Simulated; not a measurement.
# MnI2: properties at the relaxed cell, part 2 of 2

This session takes MnI2 and sets out to relax it again with other functionals.

DFT PBE+D3(BJ), scalar-relativistic, plane waves, PAW. The steps go on from the part before. Steps at another level of theory say so in their titles or inputs.

**3. Relaxing with PBE**

The COD entry's cell or inner coordinates are ideal or old and differ from later refinements, so a difference from it is no clean test against experiment.

File input.yaml:

```yaml
crystal:
  lattice:
    - [4.0739893985, 0.0, 0.0]
    - [-2.0369946992, 3.5281783138, 0.0]
    - [0.0, 0.0, 6.728726259]
  atoms:
    - { symbol: Mn, position: [0.0, 0.0, 0.0], spin: 4.87 }
    - { symbol: I, position: [0.3333333333, 0.6666666667, 0.2463964513], spin: 0.12 }
    - { symbol: I, position: [0.6666666667, 0.3333333333, 0.7536035487], spin: 0.12 }
basis:
  ecutwfc: 420
kpoints:
  mp_grid: { grid: [9, 9, 4] }
hamiltonian:
  xc: pbe
scf:
  occupations: { method: gaussian, width: 0.02 }
output:
  forces: true
  stress: true
  eigenvalues: true
  populations: true
  write_density: true
  write_potential: true
  elf: true
  volumetric_format: npy
magnetization:
  spin_polarized: true
relax:
  adjacent_minimum: "off"
  f_tol: 0.005
  max_steps: 50
  cell: { stress_tol: 0.05 }
```

Started as:

```console
> dft run input.yaml --threads 1 --pin off --max-ram 2560MiB --backend cpu --events-out ev --progress --plain --runs-dir out
```

The program printed:

```text
Warning: RAYON_NUM_THREADS=1 ignored (pool sized by the plan → 1); use --threads N
Engine: dft, aarch64-unknown-linux-gnu
Pseudopotentials: kind: paw
Pseudopotential: Mn, paw, valence charge 15, recommended cutoff 420 eV (normal), Mn.paw
Pseudopotential: I, paw, valence charge 17, recommended cutoff 420 eV (normal), I.paw
Functional definition: PBE
  parameter kappa = 0.804
  parameter beta = 0.06672455060314922
  exchange = pbe_x(kappa = kappa, mu = beta*pi^2/3)
  correlation = pbe_c(beta = beta)
Crystal: 3 atoms, lattice volume = 96.717 Å³
Basis set: ecut = 420 eV, 1883 PW (Γ), exchange–correlation on 60×60×90 points (8 copies of the dense FFT grid, shifted against one another)
Bands: 33, of which v1, the nominal top of the filled ones, is band 25 counted from 1 (24 counted from 0)
Symmetry: 12 space group operations
Space group: P-3m1 (ITA 164), of the structure as read, at distance tolerance 4.6e-5 Å
Magnetic group: BNS 164.85 (UNI 1315), of the structure as read, at distance tolerance 4.6e-5 Å
k-points: 43 of 324
Non-local potential: Mn, projectors of the file, l = 0: 3, l = 1: 2, l = 2: 3, l = 3: 1
Non-local potential: I, projectors of the file, l = 0: 2, l = 1: 2, l = 2: 2, l = 3: 2
PAW form: soft (Blöchl's): semilocal exchange-correlation on the pseudo side does not see the compensation charge
PAW one-centre angular grid: Mn, 590 points (default); XC on 64 Gauss nodes
PAW one-centre angular grid: I, 590 points (default); XC on 64 Gauss nodes
Initial density: superposition of atomic densities (chi_scale 0.1, normalization cell, long waves kept (reshape's long-wave potential 0.12 eV rms))
Starting moments: Σ|m| = 5.11 μB on 3 of 3 sites
Initial wavefunctions: pseudopotential atomic-orbital guess
Functional: x = pbe(κ = 0.804, μ = 0.2195149727645171), c = pbe(β = 0.06672455060314922)
SCF iter   1: F=—  HF=-18927.051904 eV  |F-HF|=—  |Δ(HF+E_count)|=         —  Δρ=4.38e-2 (↑3.94e-2 ↓4.38e-2)  dr2=1.06e1  dr2_m=3.85e-2  M=4.980 μB ∫|m|=4.981 μB  β_m=0.30  ethr=3.10e-3  ⟨swp⟩=8.7  Hψ=13497  notcnv=0
Mixer restart at iter 1: flushing history
preconditioner: auto → Kerker (q_TF=auto, 2.436 Å⁻¹)  [metal: Δε(μ)=0.007 eV  Ē_g=9.353 eV  σ=0.020 eV  W_gap=0.20  n_scr=22 (ndim 8)  ℏωp=17.3 eV  f_vac=0.069  D(μ)=1.53/eV (n_scr^D=2)]
spin=Collinear: Kerker preconditioning applied to the charge; magnetization (m = ρ↑ − ρ↓) channel mixes plain (no charge-response kernel on spin).
SCF iter   2: F=—  HF=-18926.520457 eV  |F-HF|=—  |Δ(HF+E_count)|=   5.31e-1  Δρ=2.45e-2 (↑1.66e-2 ↓2.45e-2)  dr2=4.41e0  dr2_m=1.82e-2  M=5.000 μB ∫|m|=5.000 μB  β_m=0.44  ethr=3.10e-3  ⟨swp⟩=3.0  Hψ=6512  notcnv=0  defer=201
preconditioner: auto → Resta (q_TF=auto, 2.436 Å⁻¹)  ε∞=4.4  [insulator: Δε(μ)=0.222 eV  Ē_g=9.322 eV  σ=0.020 eV  W_gap=1.00  n_scr=22 (ndim 8)  ℏωp=17.3 eV  f_vac=0.063  D(μ)=0.00/eV (n_scr^D=0)  ε∞_Penn≈4.4]
spin=Collinear: Resta preconditioning applied to the charge; magnetization (m = ρ↑ − ρ↓) channel mixes plain (no charge-response kernel on spin).
SCF iter   3: F=—  HF=-18925.864807 eV  |F-HF|=—  |Δ(HF+E_count)|=   6.56e-1  Δρ=6.66e-3 (↑6.66e-3 ↓6.57e-3)  dr2=4.27e-1  dr2_m=9.07e-3  M=5.000 μB ∫|m|=5.000 μB  β_m=0.59  ethr=3.10e-3  ⟨swp⟩=3.5  Hψ=5286  notcnv=0  defer=207
SCF iter   4: F=—  HF=-18925.831797 eV  |F-HF|=—  |Δ(HF+E_count)|=   3.30e-2  Δρ=4.23e-3 (↑2.35e-3 ↓4.23e-3)  dr2=3.58e-2  dr2_m=1.36e-3  M=5.000 μB ∫|m|=5.001 μB  β_m=0.72  ethr=8.71e-4  ⟨swp⟩=3.1  Hψ=4616  notcnv=0  defer=207
SCF iter   5: F=—  HF=-18925.894301 eV  |F-HF|=—  |Δ(HF+E_count)|=         —  Δρ=2.64e-3 (↑6.41e-4 ↓2.64e-3)  dr2=1.18e-2  dr2_m=1.50e-3  M=5.000 μB ∫|m|=5.001 μB  β_m=0.72  ethr=7.32e-5  ⟨swp⟩=3.1  Hψ=4196  notcnv=0  defer=206
Mixer restart at iter 5: flushing history
SCF iter   6: F=—  HF=-18925.902372 eV  |F-HF|=—  |Δ(HF+E_count)|=   8.07e-3  Δρ=1.49e-3 (↑1.49e-3 ↓8.73e-4)  dr2=1.76e-3  dr2_m=9.27e-4  M=5.000 μB ∫|m|=5.001 μB  β_m=0.86  ethr=2.41e-5  ⟨swp⟩=3.2  Hψ=5408  notcnv=0  defer=206
SCF iter   7: F=—  HF=-18925.902552 eV  |F-HF|=—  |Δ(HF+E_count)|=   1.80e-4  Δρ=5.76e-4 (↑5.76e-4 ↓5.76e-4)  dr2=1.29e-3  dr2_m=1.14e-5  M=5.000 μB ∫|m|=5.001 μB  β_m=0.82  ethr=3.59e-6  ⟨swp⟩=2.0  Hψ=5785  notcnv=0  defer=205
SCF iter   8: F=—  HF=-18925.902409 eV  |F-HF|=—  |Δ(HF+E_count)|=   1.43e-4  Δρ=2.25e-4 (↑1.32e-4 ↓2.25e-4)  dr2=1.47e-4  dr2_m=3.46e-6  M=5.000 μB ∫|m|=5.000 μB  β_m=0.91  ethr=2.63e-6  ⟨swp⟩=2.0  Hψ=5386  notcnv=0  defer=205
SCF iter   9: F=—  HF=-18925.902496 eV  |F-HF|=—  |Δ(HF+E_count)|=   8.70e-5  Δρ=4.43e-5 (↑4.20e-5 ↓4.43e-5)  dr2=1.35e-5  dr2_m=2.56e-8  M=5.000 μB ∫|m|=5.000 μB  β_m=0.96  ethr=2.99e-7  ⟨swp⟩=2.0  Hψ=3758  notcnv=0  defer=205
SCF iter  10: F=—  HF=-18925.902516 eV  |F-HF|=—  |Δ(HF+E_count)|=   2.04e-5  Δρ=3.91e-5 (↑2.04e-5 ↓3.91e-5)  dr2=4.94e-6  dr2_m=1.29e-7  M=5.000 μB ∫|m|=5.000 μB  β_m=0.95  ethr=2.76e-8  ⟨swp⟩=2.0  Hψ=4432  notcnv=0  defer=205
SCF iter  11: F=—  HF=-18925.902519 eV  |F-HF|=—  |Δ(HF+E_count)|=   2.33e-6  Δρ=5.46e-6 (↑5.46e-6 ↓4.33e-6)  dr2=1.39e-7  dr2_m=6.70e-10  M=5.000 μB ∫|m|=5.000 μB  β_m=0.97  ethr=1.01e-8  ⟨swp⟩=2.1  Hψ=3726  notcnv=0  defer=205
SCF iter  12: F=-18925.902519 eV  HF=-18925.902519 eV  |F-HF|=1.83e-8  |Δ(HF+E_count)|=   3.77e-7  Δρ=1.60e-6 (↑1.60e-6 ↓1.27e-6)  dr2=1.11e-8  dr2_m=1.03e-10  M=5.000 μB ∫|m|=5.000 μB  ethr=2.04e-10  ⟨swp⟩=15.1  Hψ=21696  notcnv=0
SCF 1 converged in 12 iterations: F = -18925.902519 eV  dr2 = 1.11e-8
relax step   1: F+E_penalty+E_count = -18925.90251915 eV  Δ(F+E_penalty+E_count) = +0.000e0 eV  max|allowed force component| = 3.273e-3 eV/Å  Δτ_max = 0.0000 Å  P = +1.818 GPa  Ω = 96.717 Å³  (12 SCF iters, dr2 threshold 1.00e-7 eV, accepted)
[... from here on, the SCF cycles and remarks between the steps are left out ...]
relax step   2: F+E_penalty+E_count = -18925.93786122 eV  Δ(F+E_penalty+E_count) = -3.534e-2 eV  max|allowed force component| = 2.905e-1 eV/Å  Δτ_max = 0.1635 Å  P = +0.649 GPa  Ω = 108.601 Å³  energy of the carried Pulay correction = -1.900e-3 eV  (10 SCF iters, dr2 threshold 3.00e-7 eV, accepted)
relax step   3: F+E_penalty+E_count = -18925.93635775 eV  Δ(F+E_penalty+E_count) = +1.503e-3 eV  max|allowed force component| = 2.808e-1 eV/Å  Δτ_max = 0.0805 Å  P = -1.238 GPa  Ω = 111.172 Å³  energy of the carried Pulay correction = -2.283e-3 eV  (9 SCF iters, dr2 threshold 3.00e-7 eV, rejected (line search))
relax step   4: F+E_penalty+E_count = -18925.95785778 eV  Δ(F+E_penalty+E_count) = -2.000e-2 eV  max|allowed force component| = 3.206e-2 eV/Å  Δτ_max = 0.0383 Å  P = -0.052 GPa  Ω = 108.901 Å³  energy of the carried Pulay correction = -1.945e-3 eV  (13 SCF iters, accepted)
relax step   5: F+E_penalty+E_count = -18925.96337346 eV  Δ(F+E_penalty+E_count) = -5.516e-3 eV  max|allowed force component| = 1.484e-2 eV/Å  Δτ_max = 0.0216 Å  P = -0.075 GPa  Ω = 110.468 Å³  energy of the carried Pulay correction = -2.179e-3 eV  (7 SCF iters, dr2 threshold 3.00e-7 eV, accepted)
relax step   6: F+E_penalty+E_count = -18925.96585603 eV  Δ(F+E_penalty+E_count) = -2.483e-3 eV  max|allowed force component| = 1.632e-3 eV/Å  Δτ_max = 0.0148 Å  P = -0.008 GPa  Ω = 111.258 Å³  energy of the carried Pulay correction = -2.296e-3 eV  (7 SCF iters, dr2 threshold 1.54e-7 eV, accepted)
relax step   7: F+E_penalty+E_count = -18925.96588429 eV  Δ(F+E_penalty+E_count) = -2.825e-5 eV  max|allowed force component| = 3.853e-5 eV/Å  Δτ_max = 0.0055 Å  P = +0.004 GPa  Ω = 111.581 Å³  energy of the carried Pulay correction = -2.343e-3 eV  (9 SCF iters, accepted)
relax step   8: F+E_penalty+E_count = -18925.96962497 eV  Δ(F+E_penalty+E_count) = -3.741e-3 eV  max|allowed force component| = 2.521e-4 eV/Å  Δτ_max = 0.0000 Å  P = +0.052 GPa  Ω = 111.581 Å³  stress off target by 1.28e-1 GPa  SCF on the basis re-selected at this cell (its energy is not comparable with the rows above)  (15 SCF iters)
relax step   9: F+E_penalty+E_count = -18925.97039218 eV  Δ(F+E_penalty+E_count) = -7.672e-4 eV  max|allowed force component| = 3.598e-3 eV/Å  Δτ_max = 0.0188 Å  P = +0.024 GPa  Ω = 113.085 Å³  energy of the carried Pulay correction = -2.240e-4 eV  (8 SCF iters, dr2 threshold 4.11e-8 eV, accepted)
relax step  10: F+E_penalty+E_count = -18925.97076193 eV  Δ(F+E_penalty+E_count) = -3.698e-4 eV  max|allowed force component| = 3.583e-3 eV/Å  Δτ_max = 0.0309 Å  P = +0.025 GPa  Ω = 115.454 Å³  energy of the carried Pulay correction = -6.059e-4 eV  (9 SCF iters, dr2 threshold 9.79e-9 eV, accepted)
relax step  11: F+E_penalty+E_count = -18925.97066084 eV  Δ(F+E_penalty+E_count) = +1.011e-4 eV  max|allowed force component| = 7.098e-3 eV/Å  Δτ_max = 0.0127 Å  P = -0.016 GPa  Ω = 116.654 Å³  energy of the carried Pulay correction = -8.134e-4 eV  (10 SCF iters, accepted)
relax step  12: F+E_penalty+E_count = -18925.97057027 eV  Δ(F+E_penalty+E_count) = +9.056e-5 eV  max|allowed force component| = 5.745e-3 eV/Å  Δτ_max = 0.0088 Å  P = +0.016 GPa  Ω = 117.211 Å³  energy of the carried Pulay correction = -9.131e-4 eV  (9 SCF iters, dr2 threshold 3.15e-9 eV, accepted)
relax step  13: F+E_penalty+E_count = -18925.97061007 eV  Δ(F+E_penalty+E_count) = -3.979e-5 eV  max|allowed force component| = 8.157e-6 eV/Å  Δτ_max = 0.0031 Å  P = +0.000 GPa  Ω = 117.034 Å³  energy of the carried Pulay correction = -8.812e-4 eV  (8 SCF iters, dr2 threshold 2.06e-9 eV, accepted)
relax step  14: F+E_penalty+E_count = -18925.97132985 eV  Δ(F+E_penalty+E_count) = -7.198e-4 eV  max|allowed force component| = 7.060e-5 eV/Å  Δτ_max = 0.0000 Å  P = -0.008 GPa  Ω = 117.034 Å³  stress off target by 8.94e-3 GPa  SCF on the basis re-selected at this cell (its energy is not comparable with the rows above)  (14 SCF iters)
basis re-selected at this cell: Δ(F+E_penalty+E_count) = -7.198e-4 eV, ΔP = -0.009 GPa vs the last step (what re-selecting the basis moved, of the pressure what is left beyond the Pulay correction that the steps carried, after the strain that the cell walked since its last selection, with what the two solves' SCF thresholds leave and, on support functions, any second-order correction that the steps lacked; it is no measure of the basis error at this ecutwfc). The dense FFT grid was sized anew with the basis: this SCF ran on 30×30×54 points, the steps before it on 30×30×50, so part of this shift can come from that change (see relax.cell in the input reference). This SCF's stress stands 8.94e-3 GPa from its target on what of the cell is left free (relax.cell.stress_tol is 5.00e-2 GPa) and its largest allowed force component is 7.06e-5 eV/Å (relax.f_tol is 5.00e-3 eV/Å): within both
SCF converged after 14 iterations
Magnetization: 5.0000 μB (27.0000 up, 22.0000 down)
Absolute magnetization: 5.0010 μB (∫|ρ↑−ρ↓|, with the PAW one-centre terms)
Spin contamination: 0.0107 ħ² per cell (⟨S²⟩ above its minimum at these occupations)
Per-site moments (μB) at R_I (Å): [(4.4656657159052715, 1.2022781758963115), (0.10276673198597058, 1.2022781758963117), (0.10276673198597051, 1.2022781758963115)]
Free energy (F): -18925.971330 eV
Harris-Foulkes:  -18925.971330 eV  (|F-HF|=4.37e-11)
Internal energy: -18925.971330 eV  (E = F + TS)
E sigma→0 (E₀):  -18925.971330 eV
Fermi energy:    5.582206 eV
--- Per-component energies (eV) ---
  E_band       = -1180.772152
  E_kinetic    = 675.000042
  E_local      = -8281.297954  (includes V_loc(G=0)·N_el)
  E_nonlocal   = 72.471285
  E_hartree    = 3947.304208
  E_xc         = -365.483591
  E_vxc        = -396.836490  (∫ρ·V_xc dr)
  E_paw        = -10940.962782  (= ΣΔE_a)
  E_vpaw       = -1144.717469  (= ΣTr[D̂ρ^β])
  E_aug_tail   = -0.000028  (compensation charges beyond the density's cutoff)
  E_ewald      = -4033.002509
  E_smearing   = -0.000000  (= −TS)
  E_closure    = -0.000000  (closes the sum)
  Σ components = -18925.971330   (vs F -18925.971330, Δ=0.00e0)
--- Forces (eV/Å), atoms counted from 1 ---
  atom   1  Mn     0.00000000    -0.00000000     0.00000000
  atom   2  I      0.00000000    -0.00000000    -0.00007060
  atom   3  I     -0.00000000     0.00000000     0.00007060
  max |Σ_I F_I| component: 2.31e-18 eV/Å
--- Stress (GPa, compression-positive) ---
       -0.008944       0.000000       0.000000
        0.000000      -0.008944       0.000000
        0.000000       0.000000      -0.007423
  P = ⅓ Tr σ = -0.0084 GPa (-0.084 kbar)
--- Band table (eV; the first three rows and the last of 86) ---
  k-point 0 ↑: bands = ["-76.3991", "-45.1521", "-45.1521", "-45.1488", "-39.5541", "-39.5541", "-39.5540", "-39.5540", "-39.5405", "-39.5405", "-39.5398", "-39.5398", "-39.5349", "-39.5347", "-7.8981", "-7.2984", "0.6018", "1.6109", "1.6109", "2.4214", "2.4214", "2.7125", "3.6863", "4.0309", "4.0309", "4.9725", "4.9725", "7.8195", "9.0224", "10.9556", "10.9556", "11.5898", "13.5143"]
[... 3 lines left out ...]
--- Relaxed structure (12 steps of the walk, 11 accepted, 2 SCFs on fresh bases) ---
  F+E_penalty+E_count = -18925.97132985 eV   max|allowed force component| = 7.060e-5 eV/Å   (the final SCF, on the basis selected at the relaxed cell)
  cell:  # Å, volume = 117.0340 Å³
    - [4.15996966883055, -2.947659353808433e-11, 2.7389501430127717e-17]
    - [-2.079984834389747, 3.602639412194733, -5.477900286025545e-17]
    - [4.523734341594139e-17, -7.835337719713415e-17, 7.8091038963348645]
  atoms:
    - { symbol: Mn, position: [-4.937549816170887e-35, 1.7058466266223794e-36, -1.9335644769950293e-19] }
    - { symbol: I, position: [0.3333333333333333, 0.6666666666666666, 0.21144794742593687] }
    - { symbol: I, position: [0.6666666666666666, 0.3333333333333333, 0.7885520525740634] }
--- Löwdin populations: 3 sites ---
  site symbol       q [e]    m [muB]
     0     Mn     14.0201     4.6165
     1      I     17.3947     0.1747
     2      I     17.3947     0.1747
  spilling = 0.003888 (of n_electrons = 49.000000)
```

It took 4.3 min on 1 thread of Arm Neoverse V2, shared host; peak memory 0.56 GiB.

Relaxation path:

```csv
step,E - E(step 1) (eV/cell),largest force component (eV/Å),pressure (GPa),volume (Å³)
1,0.0000,0.0033,1.82,96.72
2,-0.0353,0.2905,0.65,108.60
3,-0.0338,0.2808,-1.24,111.17
4,-0.0553,0.0321,-0.05,108.90
5,-0.0609,0.0148,-0.08,110.47
6,-0.0633,0.0016,-0.01,111.26
7,-0.0634,0.0000,0.00,111.58
8,-0.0671,0.0003,0.05,111.58
9,-0.0679,0.0036,0.02,113.08
10,-0.0682,0.0036,0.02,115.45
11,-0.0681,0.0071,-0.02,116.65
12,-0.0681,0.0057,0.02,117.21
13,-0.0681,0.0000,0.00,117.03
14,-0.0688,0.0001,-0.01,117.03
```

Step 1 is the start. Steps 8, 14 each repeat the geometry before them on a plane-wave basis chosen anew, so the energy can jump there without any move. Step 3 was tried and not accepted.

|  | before | after | change |
| --- | --- | --- | --- |
| a (Å) | 4.074 | 4.160 | +2.1 % |
| b (Å) | 4.074 | 4.160 | +2.1 % |
| c (Å) | 6.729 | 7.809 | +16.1 % |
| volume (Å³/atom) | 32.24 | 39.01 | +21.0 % |
| shortest distance (Å) | 2.878 | 2.915 | +1.3 % |
| space group (0.01 Å) | P-3m1 | P-3m1 | same |

The end holds layers, chains or molecules that no bond joins, and this functional has no dispersion term, so the space between them comes out too large.

The run keeps the 12 symmetry operations of the start, so it could not have lowered the symmetry.

Per atom:

```
atom  moment in the atom's sphere (μB)  Löwdin electrons
 Mn1                              4.47             14.02
  I2                              0.10             17.39
  I3                              0.10             17.39
```

The Löwdin counts miss 0.19 of the 49 electrons, which the atomic orbitals do not span, so they are no charges.

Density in a lattice plane of the grid's cell (edges 4.16 and 7.81 Å, at 0.000 of the third edge), which holds Mn.

Ten even steps from '0' (0.00 e/Å³) to '9' (28.69 e/Å³):
```
420000000002
000000000000
000000000000
000000000000
000000000000
000000000000
000000000000
000000000000
000000000000
000000000000
000000000000
000000000000
000000000000
000000000000
000000000000
000000000000
000000000000
000000000000
420000000002
950000000005
```
Columns run along the first of these edges and rows up along the second, over one cell in 12 and 20 even steps from the bottom left corner. Atoms in the plane (fractional): Mn at (1.00, 1.00).

ELF in the same plane.

Values, 12 rows by 6 columns:
```
0.48 0.19 0.33 0.48 0.33 0.19
0.10 0.20 0.67 0.70 0.67 0.20
0.04 0.20 0.70 0.73 0.70 0.20
0.01 0.09 0.57 0.72 0.57 0.09
0.00 0.02 0.16 0.28 0.16 0.02
0.00 0.00 0.00 0.01 0.00 0.00
0.00 0.02 0.16 0.28 0.16 0.02
0.01 0.09 0.57 0.72 0.57 0.09
0.04 0.20 0.70 0.73 0.70 0.20
0.10 0.20 0.67 0.70 0.67 0.20
0.48 0.19 0.33 0.48 0.33 0.19
0.90 0.44 0.12 0.10 0.12 0.44
```
Columns run along the first of these edges and rows up along the second, over one cell in 6 and 12 even steps from the bottom left corner. Atoms in the plane (fractional): Mn at (1.00, 1.00).

Both are smooth fields of the valence electrons: close to the nuclei they are not physical.

Spin density (up less down) in a lattice plane of the grid's cell (edges 4.16 and 7.81 Å, at 0.000 of the third edge), which holds Mn.

Values in e/Å³, 12 rows by 6 columns:
```
1.06 0.21 0.01 0.00 0.01 0.21
0.05 0.02 0.00 0.01 0.00 0.02
0.00 0.00 0.01 0.01 0.01 0.00
0.00 0.00 0.00 0.01 0.00 0.00
0.00 0.00 0.00 0.00 0.00 0.00
0.00 0.00 0.00 0.00 0.00 0.00
0.00 0.00 0.00 0.00 0.00 0.00
0.00 0.00 0.00 0.01 0.00 0.00
0.00 0.00 0.01 0.01 0.01 0.00
0.05 0.02 0.00 0.01 0.00 0.02
1.06 0.21 0.01 0.00 0.01 0.21
9.09 0.85 0.03 0.00 0.03 0.85
```
Columns run along the first of these edges and rows up along the second, over one cell in 6 and 12 even steps from the bottom left corner. Atoms in the plane (fractional): Mn at (1.00, 1.00).

The highest ELF values outside the cores: 0.82 beside I, off the lines to its neighbours, 1.3 Å from I; 0.75 on the I–Mn line, 1.2 Å from I.

**4. One structure, several functionals**

Lengths are those of the vectors of the cell that was run.

```
functional  a (Å)  b (Å)  c (Å)  volume (Å³/atom)  against the listed cell  gap on the mesh (eV)
PBE+D3(BJ)  4.074  4.074  6.729             32.24                   -5.4 %                  0.94
       LDA  3.999  3.999  6.612             30.53                  -10.4 %                  0.42
       PBE  4.160  4.160  7.809             39.01                  +14.5 %                  1.18
```

**5. What this shows**

The summary covers parts 1 to 2.

The volumes rise in the order LDA, PBE+D3(BJ), PBE, over 27.8 %. PBE+D3(BJ) comes nearest to the reported cell (-5.4 %). These runs have no spin-orbit coupling; with I it would split and shift bands. 
